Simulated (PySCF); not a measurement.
# Sulfur: the same states on changed settings

Aim: see what changed settings do to total energies and their difference. The change: initial guess atom, at most 8 SCF cycles, unsound on purpose. A sound run of the same states serves as the yardstick.

Method: unrestricted determinants in a Gaussian basis, no spin-orbit coupling in the energies. Code: PySCF 2.14.0.

## Step 1: The atom as given

```
Element                                   : sulfur (Z = 16)
Basis                                     : Sapporo-DZP-2012
Hamiltonian                               : scalar relativity by spin-free X2C-1e
State 1                                   : S⁺: [Ne] 3s2 3p3, high-spin 4S determinant
State 2                                   : S²⁺: [Ne] 3s2 3p2, high-spin 3P determinant
Methods                                   : UHF, TPSS, MN15, MP2, CCSD(T)
Core shells frozen in the correlated runs : valence: [Ne] (for S⁺)
```

The outer shells:

S+ [Ne] 3s2 3p3
```
[Ne] core
3s [↑↓]
3p [↑ ][↑ ][↑ ]
```

S2+ [Ne] 3s2 3p2
```
[Ne] core
3s [↑↓]
3p [↑ ][↑ ][  ]
```

The sound run (Sapporo-DZP-2012, scalar relativity by spin-free X2C-1e, symmetry-adapted start, fine grid, valence correlation) gave:

| species | method | energy (hartree) |
| --- | --- | --- |
| S⁺ | UHF | -398.09457 |
| S⁺ | TPSS | -398.68394 |
| S⁺ | MN15 | -398.56032 |
| S⁺ | MP2 (valence) | -398.16512 |
| S⁺ | CCSD(T) (valence) | -398.18679 |
| S²⁺ | UHF | -397.25788 |
| S²⁺ | TPSS | -397.82328 |
| S²⁺ | MN15 | -397.69957 |
| S²⁺ | MP2 (valence) | -397.31079 |
| S²⁺ | CCSD(T) (valence) | -397.33486 |

One driver process ran all states and methods and kept the integrals in memory. Each run is shown as a PySCF script that sums up its settings (the driver passes frozen orbitals as a list and adds second-order terms of double hybrids); the logs are those of the runs themselves.

It was started by

```console
$ OMP_NUM_THREADS=1 python atomrun2.py TASK.json OUT
```

The integrals over 27 functions and the set-up took 0.02 s of CPU time.

## Step 2: Changed run, S⁺

Level: UHF.

input.py

```python
from pyscf import gto, scf, dft, mp, cc
import basis_set_exchange as bse
mol = gto.M(atom="S 0 0 0", charge=1, spin=3, symmetry="D2h",
            basis=gto.basis.parse(bse.get_basis("Sapporo-DZP-2012", elements=["S"], fmt="nwchem", header=False)),
            nucmod="G")
mf = scf.UHF(mol).sfx2c1e()
mf.irrep_nelec = {'Ag': (3, 3), 'B1u': (2, 1), 'B2u': (2, 1), 'B3u': (2, 1)}
mf.init_guess = "atom"
mf.max_cycle = 8
mf.kernel()
```

The program printed:

```text
damping factor = 0
level_shift factor = 0
DIIS = <class 'pyscf.scf.diis.CDIIS'>
diis_start_cycle = 1
diis_space = 10
diis_damp = 0
SCF conv_tol = 1e-09
SCF conv_tol_grad = None
number electrons alpha = 9  beta = 6
irrep_nelec {'Ag': (3, 3), 'B1g': (0, 0), 'B2g': (0, 0), 'B3g': (0, 0), 'B1u': (2, 1), 'B2u': (2, 1), 'B3u': (2, 1)}
alpha HOMO (B1u) = -0.306126232009969  LUMO (B2u) = 0.418689366796997

WARN: HOMO -0.306126232009969 >= LUMO -0.30612623201217

cycle= 1 E= -398.032083209985  delta_E= 0.0888  |g|= 0.249  |ddm|= 0.986
alpha HOMO (B2u) = -0.917024276209146  LUMO (B2u) = 0.0822573740013102
  HOMO = -0.917024276209  LUMO = -0.389040305668  gap/eV = 14.36718
cycle= 2 E= -398.092485781  delta_E= -0.0604  |g|= 0.0688  |ddm|= 0.549
alpha HOMO (B2u) = -0.865753541780046  LUMO (B2u) = 0.111297361066706
  HOMO = -0.86575354178  LUMO = -0.313443532692  gap/eV = 15.02912
cycle= 3 E= -398.094340371087  delta_E= -0.00185  |g|= 0.0159  |ddm|= 0.0893
alpha HOMO (B2u) = -0.861798026495112  LUMO (B2u) = 0.113561926886893
  HOMO = -0.861798026495  LUMO = -0.306174734761  gap/eV = 15.11928
cycle= 4 E= -398.094551000299  delta_E= -0.000211  |g|= 0.00446  |ddm|= 0.0342
alpha HOMO (B2u) = -0.862401180578843  LUMO (B2u) = 0.113176272255986
  HOMO = -0.862401180579  LUMO = -0.306342144096  gap/eV = 15.13114
cycle= 5 E= -398.094573110829  delta_E= -2.21e-05  |g|= 0.000554  |ddm|= 0.014
alpha HOMO (B2u) = -0.862450686908989  LUMO (B2u) = 0.113180192010098
  HOMO = -0.862450686909  LUMO = -0.306326402321  gap/eV = 15.13291
cycle= 6 E= -398.094573408994  delta_E= -2.98e-07  |g|= 4.01e-05  |ddm|= 0.00172
alpha HOMO (B2u) = -0.862439837924205  LUMO (B2u) = 0.113181795991391
  HOMO = -0.862439837924  LUMO = -0.306319051628  gap/eV = 15.13282
cycle= 7 E= -398.094573410041  delta_E= -1.05e-09  |g|= 1.54e-06  |ddm|= 9.34e-05
alpha HOMO (B2u) = -0.862439653052881  LUMO (B2u) = 0.11318170962077
  HOMO = -0.862439653053  LUMO = -0.306319109669  gap/eV = 15.13281
cycle= 8 E= -398.094573410042  delta_E= -1.48e-12  |g|= 1.65e-07  |ddm|= 3.45e-06
converged SCF energy = -398.094573410042  <S^2> = 3.7505657  2S+1 = 4.0002829
```

Time after the integrals: 0.07 s (1 thread of Intel Xeon 6975P-C, shared host).

The occupied shells:

| shell | electrons | mean orbital energy (eV) | spread (eV) | rms radius (bohr) |
| --- | --- | --- | --- | --- |
| 1s α | 1 | -2523.3 | 0 | 0.113 |
| 1s β | 1 | -2522.4 | 0 | 0.113 |
| 2s α | 1 | -258.27 | 0 | 0.517 |
| 2s β | 1 | -257.44 | 0 | 0.517 |
| 2p α | 3 | -194.32 | 0 | 0.491 |
| 2p β | 3 | -192.74 | 0 | 0.491 |
| 3s α | 1 | -38.555 | 0 | 1.78 |
| 3s β | 1 | -29.172 | 0 | 1.78 |
| 3p α | 3 | -23.468 | 0 | 2.03 |

⟨S²⟩ = 3.751, ⟨L²⟩ = 0.00.

Level: TPSS.

input.py, as changed from the run before:

```diff
@@ -5,3 +5,3 @@
             nucmod="G")
-mf = scf.UHF(mol).sfx2c1e()
+mf = dft.UKS(mol, xc="TPSS").sfx2c1e()
 mf.irrep_nelec = {'Ag': (3, 3), 'B1u': (2, 1), 'B2u': (2, 1), 'B3u': (2, 1)}
```

The program printed:

```text
damping factor = 0
level_shift factor = 0
DIIS = <class 'pyscf.scf.diis.CDIIS'>
diis_start_cycle = 1
diis_space = 10
diis_damp = 0
SCF conv_tol = 1e-09
SCF conv_tol_grad = None
number electrons alpha = 9  beta = 6
irrep_nelec {'Ag': (3, 3), 'B1g': (0, 0), 'B2g': (0, 0), 'B3g': (0, 0), 'B1u': (2, 1), 'B2u': (2, 1), 'B3u': (2, 1)}
XC functionals = TPSS
    J. Tao, J. P. Perdew, V. N. Staroverov, and G. E. Scuseria.,  Phys. Rev. Lett. 91, 146401 (2003)
    J. P. Perdew, J. Tao, V. N. Staroverov, and G. E. Scuseria.,  J. Chem. Phys. 120, 6898 (2004)
    J. Tao, J. P. Perdew, V. N. Staroverov, and G. E. Scuseria.,  Phys. Rev. Lett. 91, 146401 (2003)
    J. P. Perdew, J. Tao, V. N. Staroverov, and G. E. Scuseria.,  J. Chem. Phys. 120, 6898 (2004)
alpha HOMO (B1u) = -0.289153413992844  LUMO (B2u) = 0.247734541987176

WARN: HOMO -0.289153413992844 >= LUMO -0.28915341399501

cycle= 1 E= -398.658202160618  delta_E= 0.352  |g|= 0.163  |ddm|= 1.06
alpha HOMO (B2u) = -0.722116004003228  LUMO (B2g) = -0.115738300660555
  HOMO = -0.722116004003  LUMO = -0.594672126359  gap/eV = 3.46792
cycle= 2 E= -398.681345077212  delta_E= -0.0231  |g|= 0.0845  |ddm|= 0.539
alpha HOMO (B1u) = -0.67138475274067  LUMO (B2g) = -0.0675225149506562
  HOMO = -0.671384752741  LUMO = -0.540811268605  gap/eV = 3.55309
cycle= 3 E= -398.683926903509  delta_E= -0.00258  |g|= 0.0118  |ddm|= 0.12
alpha HOMO (B1u) = -0.666593279321793  LUMO (B2g) = -0.0625327711401109
  HOMO = -0.666593279322  LUMO = -0.534931567347  gap/eV = 3.58270
cycle= 4 E= -398.683942133086  delta_E= -1.52e-05  |g|= 0.000748  |ddm|= 0.00854
alpha HOMO (B1u) = -0.666501566805115  LUMO (B2g) = -0.0624285621810108
  HOMO = -0.666501566805  LUMO = -0.534607015571  gap/eV = 3.58903
cycle= 5 E= -398.683942193008  delta_E= -5.99e-08  |g|= 2.11e-05  |ddm|= 0.000551
alpha HOMO (B1u) = -0.66651885034214  LUMO (B2g) = -0.0624448272587124
  HOMO = -0.666518850342  LUMO = -0.534618573543  gap/eV = 3.58919
cycle= 6 E= -398.683942193294  delta_E= -2.86e-10  |g|= 4.28e-07  |ddm|= 4.58e-05
converged SCF energy = -398.683942193294  <S^2> = 3.750518  2S+1 = 4.000259
```

It took 0.21 s on 1 thread of Intel Xeon 6975P-C, shared host, the integrals not counted.

Level: MN15.

input.py, as changed from the run before:

```diff
@@ -5,3 +5,3 @@
             nucmod="G")
-mf = dft.UKS(mol, xc="TPSS").sfx2c1e()
+mf = dft.UKS(mol, xc="MN15").sfx2c1e()
 mf.irrep_nelec = {'Ag': (3, 3), 'B1u': (2, 1), 'B2u': (2, 1), 'B3u': (2, 1)}
```

The program printed:

```text
damping factor = 0
level_shift factor = 0
DIIS = <class 'pyscf.scf.diis.CDIIS'>
diis_start_cycle = 1
diis_space = 10
diis_damp = 0
SCF conv_tol = 1e-09
SCF conv_tol_grad = None
number electrons alpha = 9  beta = 6
irrep_nelec {'Ag': (3, 3), 'B1g': (0, 0), 'B2g': (0, 0), 'B3g': (0, 0), 'B1u': (2, 1), 'B2u': (2, 1), 'B3u': (2, 1)}
XC functionals = MN15
    H. S. Yu, X. He, S. L. Li, and D. G. Truhlar.,  Chem. Sci. 7, 5032-5051 (2016)
    H. S. Yu, X. He, S. L. Li, and D. G. Truhlar.,  Chem. Sci. 7, 5032-5051 (2016)
alpha HOMO (B1u) = -0.310702660055899  LUMO (B2u) = 0.287926843901735

WARN: HOMO -0.310702660055899 >= LUMO -0.310702660058087

cycle= 1 E= -398.52572630628  delta_E= 0.24  |g|= 0.202  |ddm|= 1.05
alpha HOMO (B2u) = -0.793750238119928  LUMO (B2g) = -0.0577536286016227
  HOMO = -0.79375023812  LUMO = -0.527815088722  gap/eV = 7.23646
cycle= 2 E= -398.559400522689  delta_E= -0.0337  |g|= 0.0563  |ddm|= 0.531
alpha HOMO (B2u) = -0.735090554138813  LUMO (B2g) = 0.00733330449943059
  HOMO = -0.735090554139  LUMO = -0.457005238674  gap/eV = 7.56709
cycle= 3 E= -398.560298310046  delta_E= -0.000898  |g|= 0.0183  |ddm|= 0.0748
alpha HOMO (B2u) = -0.736650545494797  LUMO (B2g) = 0.00647487446222028
  HOMO = -0.736650545495  LUMO = -0.458388827732  gap/eV = 7.57189
cycle= 4 E= -398.560322906426  delta_E= -2.46e-05  |g|= 0.00172  |ddm|= 0.00681
alpha HOMO (B2u) = -0.735969000545959  LUMO (B2g) = 0.00739126938744539
  HOMO = -0.735969000546  LUMO = -0.45748282932  gap/eV = 7.57799
cycle= 5 E= -398.560324317658  delta_E= -1.41e-06  |g|= 0.000132  |ddm|= 0.0034
alpha HOMO (B2u) = -0.736010353545778  LUMO (B2g) = 0.00735355591276976
  HOMO = -0.736010353546  LUMO = -0.457536955183  gap/eV = 7.57765
cycle= 6 E= -398.560324336438  delta_E= -1.88e-08  |g|= 5.27e-06  |ddm|= 0.000431
alpha HOMO (B2u) = -0.736009802547033  LUMO (B2g) = 0.00735406372444691
  HOMO = -0.736009802547  LUMO = -0.45753759555  gap/eV = 7.57761
cycle= 7 E= -398.560324336463  delta_E= -2.56e-11  |g|= 1.84e-07  |ddm|= 1.62e-05
converged SCF energy = -398.560324336463  <S^2> = 3.7500736  2S+1 = 4.0000368
```

It took 0.21 s on 1 thread of Intel Xeon 6975P-C, shared host, the integrals not counted.

Level: MP2 (valence).

input.py, as changed from the run before:

```diff
@@ -5,3 +5,3 @@
             nucmod="G")
-mf = dft.UKS(mol, xc="MN15").sfx2c1e()
+mf = scf.UHF(mol).sfx2c1e()
 mf.irrep_nelec = {'Ag': (3, 3), 'B1u': (2, 1), 'B2u': (2, 1), 'B3u': (2, 1)}
@@ -10 +10,2 @@
 mf.kernel()
+mp.UMP2(mf, frozen=5).kernel()
```

No log was kept for this step.

It took 0.01 s on 1 thread of Intel Xeon 6975P-C, shared host, the integrals not counted.

With 5 electrons correlated, the MP2 correlation energy is -0.07054 hartree (-0.01941 same spin, -0.05113 opposite spin); the SCS form gives -0.06783. Largest pairs of shells: 3s-3p -0.0458, 3p-3p -0.0175, 3s-3s -0.0072.

Level: CCSD(T) (valence).

input.py, as changed from the run before:

```diff
@@ -10,2 +10,3 @@
 mf.kernel()
-mp.UMP2(mf, frozen=5).kernel()
+mycc = cc.CCSD(mf, frozen=5).run()
+mycc.ccsd_t()
```

The program printed:

```text
CC2 = 0
CCSD nocc = (np.int64(4), np.int64(1)), nmo = (22, 22)
frozen orbitals [[0, 1, 2, 3, 4], [0, 1, 2, 3, 4]]
max_cycle = 100
direct = 0
conv_tol = 1e-08
conv_tol_normt = 1e-06
diis_space = 8
diis_start_cycle = 0
Init t2, MP2 energy = -0.0705441230003347
Init E_corr(UCCSD) = -0.0705441230003433
cycle = 1  E_corr(UCCSD) = -0.0862091370984676  dE = -0.0156650141  norm(t1,t2) = 0.0449878
cycle = 2  E_corr(UCCSD) = -0.0897791794866737  dE = -0.00357004239  norm(t1,t2) = 0.0128839
cycle = 3  E_corr(UCCSD) = -0.0911609520120274  dE = -0.00138177253  norm(t1,t2) = 0.00457535
cycle = 4  E_corr(UCCSD) = -0.0911398603517635  dE = 2.10916603e-05  norm(t1,t2) = 0.000582907
cycle = 5  E_corr(UCCSD) = -0.091141032519229  dE = -1.17216747e-06  norm(t1,t2) = 4.09146e-05
cycle = 6  E_corr(UCCSD) = -0.091140053365179  dE = 9.7915405e-07  norm(t1,t2) = 8.13709e-06
cycle = 7  E_corr(UCCSD) = -0.0911405970347845  dE = -5.43669605e-07  norm(t1,t2) = 1.39463e-06
cycle = 8  E_corr(UCCSD) = -0.0911404635763396  dE = 1.33458445e-07  norm(t1,t2) = 3.22214e-07
cycle = 9  E_corr(UCCSD) = -0.0911404735416473  dE = -9.96530772e-09  norm(t1,t2) = 6.00126e-08
UCCSD converged
E(UCCSD) = -398.1857138835837  E_corr = -0.09114047354164731
UCCSD(T) correction = -0.00107800729883151
```

It took 0.09 s on 1 thread of Intel Xeon 6975P-C, shared host, the integrals not counted.

CCSD correlation -0.09114 hartree, triples -0.00108; total -398.186792. T1 = 0.002, largest double amplitude 0.067.

(Continued in part 2 of 2.)
